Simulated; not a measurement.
# An interface of Ti on Ta

This session takes Ta and sets out to strain Ti to the base's plane, then build the interface, and read its line-up and energy.

Computed with an electronic-structure code (DFT PBE, scalar-relativistic, plane waves, PAW, unless a step's input says otherwise).

2 further runs of the same task are left out: 2 set aside as unsound or not needed.

### Step 1. The system as given

The structure is cubic, space group Fm-3m (No. 225). Conventional cell: a = 4.223 Å, b = 4.223 Å, c = 4.223 Å, α = 90.00°, β = 90.00°, γ = 90.00°. Around Ta (site symmetry m-3m) lie 12 Ta at 2.99 Å.

Structure file:

```cif
data_structure
_symmetry_space_group_name_H-M 'Fm-3m'
_symmetry_Int_Tables_number 225
_cell_length_a 4.2230
_cell_length_b 4.2230
_cell_length_c 4.2230
_cell_angle_alpha 90.000
_cell_angle_beta 90.000
_cell_angle_gamma 90.000
_cell_volume 75.31
loop_
_atom_site_label
_atom_site_type_symbol
_atom_site_symmetry_multiplicity
_atom_site_Wyckoff_symbol
_atom_site_fract_x
_atom_site_fract_y
_atom_site_fract_z
_atom_site_occupancy
Ta1 Ta 4 a 0.00000 0.00000 0.00000 1
```

This cell was relaxed beforehand with the same method: volume 18.83 Å³/atom, gap on the mesh none (metal).

### Step 2. The film's bulk: Ti

Relaxed beforehand at this level: -2499.6085 eV/atom, gap on the mesh none (metal).

```xyz
1
Lattice="0.0000 -2.0560 -2.0560 2.0560 0.0000 -2.0560 2.0560 -2.0560 0.0000" Properties=species:S:1:pos:R:3 pbc="T T T"
Ti    0.0000    0.0000    0.0000
```

### Step 3. Bulk reference on the slab's mesh

The input, input.yaml:

```yaml
crystal:
  lattice:
    - [2.9861255611, 0.0, 0.0]
    - [0.0, 2.9861255611, 0.0]
    - [1.4930627806, 1.4930627806, 2.1115096338]
  atoms:
    - { symbol: Ta, position: [0.0, 0.0, 0.0] }
basis:
  ecutwfc: 420
kpoints:
  mp_grid: { grid: [12, 12, 16] }
hamiltonian:
  xc: pbe
scf:
  occupations: { method: gaussian, width: 0.1 }
output:
  forces: true
  stress: true
  eigenvalues: true
```

Launch:

```bash
$ dft run input.yaml --threads 1 --pin off --max-ram 2560MiB --backend cpu --events-out ev --progress --plain --runs-dir out
```

The log of the run:

```text
Warning: crystal.symmetry: narrowed to the stabiliser of the k-point mesh — unitary ops 48 → 4; excluded 44 operations that carry a point of the 12×12×16 mesh (shift [0, 0, 0]) off the mesh (the run samples exactly the mesh kpoints.mp_grid names, as under crystal.symmetry.detect: false, and its converged state has the mesh's symmetry, not the crystal's; ε∞, the Born charges and the force constants of a linear response (`dielectric:` by the response, `phonons.method: dfpt`) are averaged over those of the crystal's operations that the state keeps within a tolerance, where `mesh_tensors`, `unaveraged_element` or `gamma_mean_max_change_ev_ang2` stands beside them; a row that `dielectric.field_direction` solves alone is averaged likewise, with nothing beside; a Γ-centred mesh of equal divisions is mapped onto itself by every operation and keeps the whole group, as does a half-shifted one under kpoints.further_shifts: images)
Warning: RAYON_NUM_THREADS=1 ignored (pool sized by the plan → 1); use --threads N
Engine: dft, x86_64-unknown-linux-gnu
Pseudopotentials: kind: paw
Pseudopotential: Ta, paw, valence charge 13, recommended cutoff 420 eV (normal), Ta.paw
Functional definition: PBE
  parameter kappa = 0.804
  parameter beta = 0.06672455060314922
  exchange = pbe_x(kappa = kappa, mu = beta*pi^2/3)
  correlation = pbe_c(beta = beta)
Crystal: 1 atoms, lattice volume = 18.828 Å³
Basis set: ecut = 420 eV, 339 PW (Γ), exchange–correlation on 40×40×40 points (8 copies of the dense FFT grid, shifted against one another)
Bands: 11, of which v1, the nominal top of the filled ones, is band 7 counted from 1 (6 counted from 0)
Symmetry: 4 space group operations
k-points: 632 of 2304
Non-local potential: Ta, projectors of the file, l = 0: 3, l = 1: 2, l = 2: 2, l = 3: 1
PAW form: soft (Blöchl's): semilocal exchange-correlation on the pseudo side does not see the compensation charge
PAW one-centre angular grid: Ta, 590 points (default); XC on 64 Gauss nodes
Initial density: superposition of atomic densities (neutral atoms: chi_scale 0, normalization atom), corrected by the library's trained network
Initial wavefunctions: pseudopotential atomic-orbital guess
Functional: x = pbe(κ = 0.804, μ = 0.2195149727645171), c = pbe(β = 0.06672455060314922)
SCF iter   1: F=—  HF=-9932.014209 eV  |F-HF|=—  |Δ(HF+E_count)|=         —  Δρ=2.88e-3  dr2=6.90e-4  ethr=1.77e-3  ⟨swp⟩=5.1  Hψ=39082  notcnv=0
preconditioner: auto → none  [metal: Δε(μ)=0.009 eV  Ē_g=7.815 eV  σ=0.100 eV  W_gap=0.05  n_scr=0 (ndim 8)  ℏωp=19.1 eV  f_vac=0.000  D(μ)=1.19/eV (n_scr^D=14)]
SCF iter   2: F=—  HF=-9932.014339 eV  |F-HF|=—  |Δ(HF+E_count)|=   1.31e-4  Δρ=1.55e-3  dr2=1.68e-4  ethr=5.31e-6  ⟨swp⟩=2.6  Hψ=15490  notcnv=0  defer=4
SCF iter   3: F=—  HF=-9932.014463 eV  |F-HF|=—  |Δ(HF+E_count)|=   1.24e-4  Δρ=1.97e-4  dr2=3.34e-6  ethr=1.29e-6  ⟨swp⟩=2.0  Hψ=8344  notcnv=0  defer=4
SCF iter   4: F=—  HF=-9932.014460 eV  |F-HF|=—  |Δ(HF+E_count)|=   3.22e-6  Δρ=6.90e-5  dr2=2.49e-7  ethr=2.57e-8  ⟨swp⟩=2.0  Hψ=10650  notcnv=0  defer=4
iter 5 did not close the SCF: its close was put off for the readings that it lacked (scf_convergence_deferred on its scf_iter line)
SCF iter   5: F=-9932.014460 eV  HF=-9932.014460 eV  |F-HF|=1.51e-9  |Δ(HF+E_count)|=   6.77e-8  Δρ=1.08e-5  dr2=1.34e-8  ethr=1.91e-9  ⟨swp⟩=2.1  Hψ=10857  notcnv=0  defer=4
SCF iter   6: F=-9932.014460 eV  HF=-9932.014460 eV  |F-HF|=4.13e-10  |Δ(HF+E_count)|=  4.93e-10  Δρ=3.86e-6  dr2=9.43e-10  ethr=1.03e-10  ⟨swp⟩=2.7  Hψ=24738  notcnv=0
SCF 1 converged in 6 iterations: F = -9932.014460 eV  dr2 = 9.43e-10
SCF converged after 6 iterations
Free energy (F): -9932.014460 eV
Harris-Foulkes:  -9932.014460 eV  (|F-HF|=4.13e-10)
Internal energy: -9932.008502 eV  (E = F + TS)
E sigma→0 (E₀):  -9932.011481 eV
Entropy (-TS):   -0.005958 eV (-5.958 meV/atom)
Fermi energy:    18.076347 eV
--- Per-component energies (eV) ---
  E_band       = -115.695291
  E_kinetic    = 364.721709
  E_local      = -572.433001  (includes V_loc(G=0)·N_el)
  E_nonlocal   = 14.152541
  E_hartree    = 196.922326
  E_xc         = -218.037098
  E_vxc        = -203.468206  (∫ρ·V_xc dr)
  E_paw        = -8396.308064  (= ΣΔE_a)
  E_vpaw       = -112.513110  (= ΣTr[D̂ρ^β])
  E_aug_tail   = 0.000169  (compensation charges beyond the density's cutoff)
  E_ewald      = -1321.027083
  E_smearing   = -0.005958  (= −TS)
  E_closure    = -0.000000  (closes the sum)
  Σ components = -9932.014460   (vs F -9932.014460, Δ=0.00e0)
--- Forces (eV/Å), atoms counted from 1 ---
  atom   1  Ta     0.00000000     0.00000000    -0.00000000
  max |Σ_I F_I| component: 3.08e-33 eV/Å
--- Stress (GPa, compression-positive) ---
        0.324723       0.117677      -0.016267
        0.117677       0.324723      -0.016267
       -0.016267      -0.016267      -0.555288
  P = ⅓ Tr σ = 0.0314 GPa (0.314 kbar)
--- Band table (eV; the first three rows and the last of 632) ---
  k-point 0: bands = ["-49.4932", "-15.5043", "-15.5002", "-15.4978", "9.9846", "18.5318", "18.5338", "18.5371", "21.5237", "21.5273", "30.2235"]
  k-point 1: bands = ["-49.4888", "-15.5445", "-15.5144", "-15.5121", "10.1923", "18.3139", "18.6564", "18.6585", "21.2463", "21.6003", "30.6588"]
  k-point 2: bands = ["-49.4763", "-15.6569", "-15.5547", "-15.5523", "10.7911", "17.7415", "19.0285", "19.0305", "20.5109", "21.8133", "31.8621"]
  k-point 631: bands = ["-49.3772", "-16.4433", "-15.8673", "-15.8633", "13.7131", "14.7557", "20.9571", "23.8394", "24.5377", "24.5406", "29.0140"]
```

It took 11 s on 1 thread of Intel Xeon Platinum 8259CL at 2.50GHz (Skylake/Cascade Lake), shared host; peak memory 0.47 GiB.

The bulk reference has the slab's in-plane cell, mesh and smearing. Its energy with the smearing taken to zero: -9932.0115 eV/atom.

### Step 4. Ti strained to the base's plane

The (100) plane of Ti is fitted to the (100) plane of Ta, a strain of +2.7 % along x and +2.7 % along y; the third vector and the atoms relax.

The input, input.yaml:

```yaml
crystal:
  lattice:
    - [2.9861255611, 0.0, 0.0]
    - [0.0, 2.9861255611, 0.0]
    - [1.4930627806, 1.4930627806, 1.9913486535]
  atoms:
    - { symbol: Ti, position: [0.0, 0.0, 0.0] }
basis:
  ecutwfc: 420
kpoints:
  mp_grid: { grid: [12, 12, 17] }
hamiltonian:
  xc: pbe
scf:
  occupations: { method: gaussian, width: 0.1 }
output:
  forces: true
  stress: true
  eigenvalues: true
relax:
  adjacent_minimum: "off"
  f_tol: 0.01
  max_steps: 50
  cell: { fix: [a, b, gamma], stress_tol: 0.1 }
```

Launch:

```bash
$ dft run input.yaml --threads 1 --pin off --max-ram 2560MiB --backend cpu --events-out ev --progress --plain --runs-dir out
```

The log of the run:

```text
Warning: crystal.symmetry: narrowed to the stabiliser of the k-point mesh — unitary ops 16 → 4; excluded 12 operations that carry a point of the 12×12×17 mesh (shift [0, 0, 0]) off the mesh (the run samples exactly the mesh kpoints.mp_grid names, as under crystal.symmetry.detect: false, and its converged state has the mesh's symmetry, not the crystal's; ε∞, the Born charges and the force constants of a linear response (`dielectric:` by the response, `phonons.method: dfpt`) are averaged over those of the crystal's operations that the state keeps within a tolerance, where `mesh_tensors`, `unaveraged_element` or `gamma_mean_max_change_ev_ang2` stands beside them; a row that `dielectric.field_direction` solves alone is averaged likewise, with nothing beside; a Γ-centred mesh of equal divisions is mapped onto itself by every operation and keeps the whole group, as does a half-shifted one under kpoints.further_shifts: images)
Warning: RAYON_NUM_THREADS=1 ignored (pool sized by the plan → 1); use --threads N
[... 2 set-up lines as earlier in the session ...]
Pseudopotential: Ti, paw, valence charge 12, recommended cutoff 420 eV (normal), Ti.paw
[... 5 set-up lines as earlier in the session ...]
Crystal: 1 atoms, lattice volume = 17.757 Å³
Basis set: ecut = 420 eV, 331 PW (Γ), exchange–correlation on 40×40×40 points (8 copies of the dense FFT grid, shifted against one another)
Bands: 10, of which v1, the nominal top of the filled ones, is band 6 counted from 1 (5 counted from 0)
[... 1 set-up line as earlier in the session ...]
k-points: 667 of 2448
Non-local potential: Ti, projectors of the file, l = 0: 3, l = 1: 2, l = 2: 3, l = 3: 1
[... 1 set-up line as earlier in the session ...]
PAW one-centre angular grid: Ti, 590 points (default); XC on 64 Gauss nodes
[... 3 set-up lines as earlier in the session ...]
SCF iter   1: F=—  HF=-2499.605331 eV  |F-HF|=—  |Δ(HF+E_count)|=         —  Δρ=2.07e-3  dr2=3.13e-4  ethr=1.77e-3  ⟨swp⟩=4.4  Hψ=35235  notcnv=0
preconditioner: auto → none  [metal: Δε(μ)=0.001 eV  Ē_g=4.034 eV  σ=0.100 eV  W_gap=0.00  n_scr=0 (ndim 8)  ℏωp=17.6 eV  f_vac=0.000  D(μ)=1.92/eV (n_scr^D=26)]
SCF iter   2: F=—  HF=-2499.605311 eV  |F-HF|=—  |Δ(HF+E_count)|=   2.03e-5  Δρ=9.63e-4  dr2=3.47e-5  ethr=2.61e-6  ⟨swp⟩=2.2  Hψ=14287  notcnv=0
SCF iter   3: F=—  HF=-2499.605397 eV  |F-HF|=—  |Δ(HF+E_count)|=   8.65e-5  Δρ=3.84e-4  dr2=8.99e-6  ethr=2.89e-7  ⟨swp⟩=2.8  Hψ=10285  notcnv=0
SCF iter   4: F=—  HF=-2499.605411 eV  |F-HF|=—  |Δ(HF+E_count)|=   1.35e-5  Δρ=4.06e-5  dr2=2.70e-7  ethr=7.49e-8  ⟨swp⟩=3.0  Hψ=10613  notcnv=0
iter 5 did not close the SCF: its close was put off for the readings that it lacked (scf_convergence_deferred on its scf_iter line)
SCF iter   5: F=-2499.605411 eV  HF=-2499.605411 eV  |F-HF|=5.31e-9  |Δ(HF+E_count)|=   5.80e-8  Δρ=7.34e-6  dr2=7.65e-9  ethr=2.25e-9  ⟨swp⟩=2.9  Hψ=10933  notcnv=0
SCF iter   6: F=-2499.605411 eV  HF=-2499.605411 eV  |F-HF|=7.88e-10  |Δ(HF+E_count)|=  8.32e-10  Δρ=2.38e-6  dr2=1.04e-9  ethr=6.37e-11  ⟨swp⟩=2.0  Hψ=20579  notcnv=0
SCF 1 converged in 6 iterations: F = -2499.605411 eV  dr2 = 1.04e-9
relax step   1: F+E_penalty+E_count = -2499.60541056 eV  Δ(F+E_penalty+E_count) = +0.000e0 eV  max|allowed force component| = 0.000e0 eV/Å  Δτ_max = 0.0000 Å  P = -2.211 GPa  Ω = 17.757 Å³  fix = [a, b, gamma]  reactions: a -2.947, b -2.947 GPa; gamma +0.059 GPa/rad  (6 SCF iters, dr2 threshold 1.00e-7 eV, accepted)
Crystal: 1 atoms, lattice volume = 17.642 Å³
Initial density: handed on by an earlier stage of this run
Initial wavefunctions: those handed on with the density
iter 1 solved again at ethr=1.74e-7 eV; its pass at ethr=3.10e-3 eV (dr2=2.09e-5 eV) is discarded
SCF iter   1: F=—  HF=-2499.605674 eV  |F-HF|=—  |Δ(HF+E_count)|=         —  Δρ=3.31e-4  dr2=1.34e-5  ethr=1.74e-7  ⟨swp⟩=2.2  Hψ=45630  notcnv=0
preconditioner: auto → none  [metal: Δε(μ)=0.000 eV  Ē_g=4.054 eV  σ=0.100 eV  W_gap=0.00  n_scr=0 (ndim 8)  ℏωp=17.7 eV  f_vac=0.000  D(μ)=1.95/eV (n_scr^D=26)]
SCF iter   2: F=—  HF=-2499.605677 eV  |F-HF|=—  |Δ(HF+E_count)|=   3.77e-6  Δρ=1.74e-4  dr2=2.64e-6  ethr=1.11e-7  ⟨swp⟩=2.8  Hψ=10167  notcnv=0
SCF iter   3: F=—  HF=-2499.605678 eV  |F-HF|=—  |Δ(HF+E_count)|=   4.50e-7  Δρ=6.86e-5  dr2=4.39e-7  ethr=2.20e-8  ⟨swp⟩=2.9  Hψ=10801  notcnv=0
SCF iter   4: F=-2499.605678 eV  HF=-2499.605678 eV  |F-HF|=3.59e-10  |Δ(HF+E_count)|=   1.63e-7  Δρ=5.48e-6  dr2=3.81e-9  ethr=8.33e-10  ⟨swp⟩=5.0  Hψ=30132  notcnv=0
SCF 2 converged in 4 iterations: F = -2499.605678 eV  dr2 = 3.81e-9
relax step   2: F+E_penalty+E_count = -2499.60567800 eV  Δ(F+E_penalty+E_count) = -2.674e-4 eV  max|allowed force component| = 0.000e0 eV/Å  Δτ_max = 0.0000 Å  P = -1.564 GPa  Ω = 17.642 Å³  energy of the carried Pulay correction = +9.819e-6 eV  fix = [a, b, gamma]  reactions: a -2.366, b -2.366 GPa; gamma +0.054 GPa/rad  (4 SCF iters, dr2 threshold 1.00e-7 eV, accepted)
Initial wavefunctions: pseudopotential atomic-orbital guess (no wavefunctions were taken with the density)
iter 1 solved again at ethr=5.32e-8 eV; its pass at ethr=3.10e-3 eV (dr2=6.39e-6 eV) is discarded
SCF iter   1: F=—  HF=-2499.605664 eV  |F-HF|=—  |Δ(HF+E_count)|=         —  Δρ=8.70e-6  dr2=5.15e-9  ethr=5.32e-8  ⟨swp⟩=2.0  Hψ=50086  notcnv=0
preconditioner: auto → none  [metal: Δε(μ)=0.001 eV  Ē_g=4.053 eV  σ=0.100 eV  W_gap=0.00  n_scr=0 (ndim 8)  ℏωp=17.7 eV  f_vac=0.000  D(μ)=1.95/eV (n_scr^D=26)]
SCF iter   2: F=—  HF=-2499.605668 eV  |F-HF|=—  |Δ(HF+E_count)|=   3.89e-6  Δρ=4.05e-6  dr2=5.67e-10  ethr=4.29e-11  ⟨swp⟩=2.0  Hψ=10732  notcnv=0
SCF iter   3: F=—  HF=-2499.605668 eV  |F-HF|=—  |Δ(HF+E_count)|=  7.53e-10  Δρ=2.14e-6  dr2=2.15e-10  ethr=4.73e-12  ⟨swp⟩=2.8  Hψ=10789  notcnv=0
SCF iter   4: F=-2499.605668 eV  HF=-2499.605668 eV  |F-HF|=9.09e-13  |Δ(HF+E_count)|=  3.27e-10  Δρ=1.09e-7  dr2=1.64e-12  ethr=1.00e-12  ⟨swp⟩=2.6  Hψ=23862  notcnv=0
SCF 3 converged in 4 iterations: F = -2499.605668 eV  dr2 = 1.64e-12
relax step   3: F+E_penalty+E_count = -2499.60566830 eV  Δ(F+E_penalty+E_count) = +9.696e-6 eV  max|allowed force component| = 0.000e0 eV/Å  Δτ_max = 0.0000 Å  P = -1.563 GPa  Ω = 17.642 Å³  fix = [a, b, gamma]  reactions: a -2.366, b -2.366 GPa; gamma +0.054 GPa/rad  stress off target by 4.21e-2 GPa on what of the cell is left free  SCF on the basis re-selected at this cell (its energy is not comparable with the rows above)  (4 SCF iters)
basis re-selected at this cell: Δ(F+E_penalty+E_count) = +9.696e-6 eV, ΔP = +0.001 GPa vs the last step (what re-selecting the basis moved, of the pressure what is left beyond the Pulay correction that the steps carried, after the strain that the cell walked since its last selection, with what the two solves' SCF thresholds leave and, on support functions, any second-order correction that the steps lacked; it is no measure of the basis error at this ecutwfc). This SCF's stress stands 4.21e-2 GPa from its target on what of the cell is left free (relax.cell.stress_tol is 1.00e-1 GPa) and its largest allowed force component is 0.00e0 eV/Å (relax.f_tol is 1.00e-2 eV/Å): within both
SCF converged after 4 iterations
Free energy (F): -2499.605668 eV
Harris-Foulkes:  -2499.605668 eV  (|F-HF|=9.09e-13)
Internal energy: -2499.595895 eV  (E = F + TS)
E sigma→0 (E₀):  -2499.600781 eV
Entropy (-TS):   -0.009774 eV (-9.774 meV/atom)
Fermi energy:    13.006212 eV
--- Per-component energies (eV) ---
  E_band       = -160.299306
  E_kinetic    = 272.082611
  E_local      = -821.445266  (includes V_loc(G=0)·N_el)
  E_nonlocal   = 8.117779
  E_hartree    = 336.756053
  E_xc         = -97.307876
  E_vxc        = -121.722381  (∫ρ·V_xc dr)
  E_paw        = -1047.562334  (= ΣΔE_a)
  E_vpaw       = -170.844237  (= ΣTr[D̂ρ^β])
  E_aug_tail   = 0.000121  (compensation charges beyond the density's cutoff)
  E_ewald      = -1150.236984
  E_smearing   = -0.009774  (= −TS)
  E_closure    = 0.000000  (closes the sum)
  Σ components = -2499.605668   (vs F -2499.605668, Δ=0.00e0)
--- Forces (eV/Å), atoms counted from 1 ---
  atom   1  Ti     0.00000000     0.00000000     0.00000000
  max |Σ_I F_I| component: 1.23e-32 eV/Å
--- Stress (GPa, compression-positive) ---
       -2.365726      -0.054405      -0.003134
       -0.054405      -2.365726      -0.003134
       -0.003134      -0.003134       0.041190
  P = ⅓ Tr σ = -1.5634 GPa (-15.634 kbar)
--- Band table (eV; the first three rows and the last of 667) ---
  k-point 0: bands = ["-43.6786", "-19.5723", "-19.5713", "-19.5628", "6.9829", "13.7450", "13.7455", "14.2171", "15.1901", "15.7300"]
  k-point 1: bands = ["-43.6728", "-19.5857", "-19.5813", "-19.5805", "7.1431", "13.8063", "13.8068", "14.0856", "15.2309", "15.6385"]
  k-point 2: bands = ["-43.6562", "-19.6496", "-19.6077", "-19.6067", "7.6083", "13.7262", "13.9908", "13.9916", "15.3493", "15.3755"]
  k-point 666: bands = ["-43.5337", "-20.1638", "-19.8033", "-19.7392", "10.5155", "11.4419", "15.2403", "16.4715", "16.6079", "17.1293"]
--- Relaxed structure (2 steps of the walk, 2 accepted, 1 SCFs on fresh bases) ---
  F+E_penalty+E_count = -2499.60566830 eV   max|allowed force component| = 0.000e0 eV/Å   (the final SCF, on the basis selected at the relaxed cell)
  cell:  # Å, volume = 17.6423 Å³
    - [2.9861251742713786, -3.8682867156910484e-7, -0.0015199465024517092]
    - [-3.8682867156910484e-7, 2.9861251742713786, -0.001519946502451708]
    - [1.4920487915769383, 1.4920487915769383, 1.9769947163976826]
  atoms:
    - { symbol: Ti, position: [0.0, 0.0, 0.0] }
```

It took 26 s on 1 thread of Intel Xeon Platinum 8259CL at 2.50GHz (Skylake/Cascade Lake), shared host; peak memory 0.5 GiB.

Relaxation path:

| step | E - E(step 1) (eV/cell) | largest force component (eV/Å) | pressure (GPa) | volume (Å³) |
| --- | --- | --- | --- | --- |
| 1 | 0.0000 | 0.0000 | -2.21 | 17.76 |
| 2 | -0.0003 | 0.0000 | -1.56 | 17.64 |
| 3 | -0.0003 | 0.0000 | -1.56 | 17.64 |

Step 1 is the start. Step 3 repeats the geometry before it on a plane-wave basis chosen anew for that cell, so its energy need not be comparable with the rows above.

Lengths and angles in the start's conventional setting:

|  | before | after | change |
| --- | --- | --- | --- |
| a (Å) | 2.986 | 2.986 | 0.0 % |
| b (Å) | 2.986 | 2.986 | 0.0 % |
| c (Å) | 3.983 | 3.957 | -0.6 % |
| α (°) | 90.00 | 90.06 | +0.1 % |
| β (°) | 90.00 | 90.06 | +0.1 % |
| volume (Å³/atom) | 17.76 | 17.64 | -0.6 % |
| shortest distance (Å) | 2.902 | 2.892 | -0.4 % |
| space group (0.01 Å) | I4/mmm | I4/mmm | same |

The pressure that remains comes from the held plane.

### Step 5. Single point of the strained film

The input, input.yaml:

```yaml
crystal:
  lattice:
    - [2.9861251743, -3.868e-07, -0.0015199465]
    - [-3.868e-07, 2.9861251743, -0.0015199465]
    - [1.4920487916, 1.4920487916, 1.9769947164]
  atoms:
    - { symbol: Ti, position: [0.0, 0.0, 0.0] }
basis:
  ecutwfc: 420
kpoints:
  mp_grid: { grid: [12, 12, 17] }
hamiltonian:
  xc: pbe
scf:
  occupations: { method: gaussian, width: 0.1 }
output:
  forces: true
  stress: true
  eigenvalues: true
```

Launch:

```bash
$ dft run input.yaml --threads 1 --pin off --max-ram 2560MiB --backend cpu --events-out ev --progress --plain --runs-dir out
```

The log of the run:

```text
[... 29 lines left out ...]
SCF 1 converged in 6 iterations: F = -2499.605668 eV  dr2 = 8.14e-10
SCF converged after 6 iterations
Free energy (F): -2499.605668 eV
Harris-Foulkes:  -2499.605668 eV  (|F-HF|=6.17e-10)
Internal energy: -2499.595895 eV  (E = F + TS)
E sigma→0 (E₀):  -2499.600781 eV
Entropy (-TS):   -0.009774 eV (-9.774 meV/atom)
Fermi energy:    13.006231 eV
--- Per-component energies (eV) ---
  E_band       = -160.298909
  E_kinetic    = 272.082467
  E_local      = -821.444415  (includes V_loc(G=0)·N_el)
  E_nonlocal   = 8.117595
  E_hartree    = 336.755417
  E_xc         = -97.307898
  E_vxc        = -121.722411  (∫ρ·V_xc dr)
  E_paw        = -1047.562197  (= ΣΔE_a)
  E_vpaw       = -170.844108  (= ΣTr[D̂ρ^β])
  E_aug_tail   = 0.000121  (compensation charges beyond the density's cutoff)
  E_ewald      = -1150.236984
  E_smearing   = -0.009774  (= −TS)
  E_closure    = -0.000000  (closes the sum)
  Σ components = -2499.605668   (vs F -2499.605668, Δ=0.00e0)
--- Forces (eV/Å), atoms counted from 1 ---
  atom   1  Ti     0.00000000     0.00000000     0.00000000
  max |Σ_I F_I| component: 0.00e0 eV/Å
--- Stress (GPa, compression-positive) ---
       -2.365668      -0.054404      -0.003129
       -0.054404      -2.365668      -0.003129
       -0.003129      -0.003129       0.041253
  P = ⅓ Tr σ = -1.5634 GPa (-15.634 kbar)
--- Band table (eV; the first three rows and the last of 667) ---
  k-point 0: bands = ["-43.6785", "-19.5722", "-19.5712", "-19.5628", "6.9829", "13.7450", "13.7456", "14.2171", "15.1901", "15.7300"]
  k-point 1: bands = ["-43.6727", "-19.5856", "-19.5813", "-19.5804", "7.1431", "13.8063", "13.8068", "14.0856", "15.2310", "15.6385"]
  k-point 2: bands = ["-43.6562", "-19.6495", "-19.6076", "-19.6067", "7.6083", "13.7262", "13.9909", "13.9916", "15.3494", "15.3755"]
  k-point 666: bands = ["-43.5336", "-20.1638", "-19.8033", "-19.7391", "10.5155", "11.4419", "15.2403", "16.4715", "16.6080", "17.1294"]
```

Wall time 8.7 s (1 thread of Intel Xeon Platinum 8259CL at 2.50GHz (Skylake/Cascade Lake), shared host); peak memory 0.46 GiB.

### Step 6. Building the stack

5 atoms of Ti (100) lie on 5 atoms of Ta (100), repeated as a superlattice. The planes that meet are Ta and Ti at one interface, Ta and Ti at the other. The film continues the base's lattice.

The stack as built. Its planes from the bottom up:

| plane | atoms per cell | height over the lowest (Å) |
| --- | --- | --- |
| 1 | Ta | 0.00 |
| 2 | Ta | 2.11 |
| 3 | Ta | 4.22 |
| 4 | Ta | 6.33 |
| 5 | Ta | 8.45 |
| 6 | Ti | 10.49 |
| 7 | Ti | 12.47 |
| 8 | Ti | 14.45 |
| 9 | Ti | 16.43 |
| 10 | Ti | 18.41 |

(Continued in part 2 of 2.)
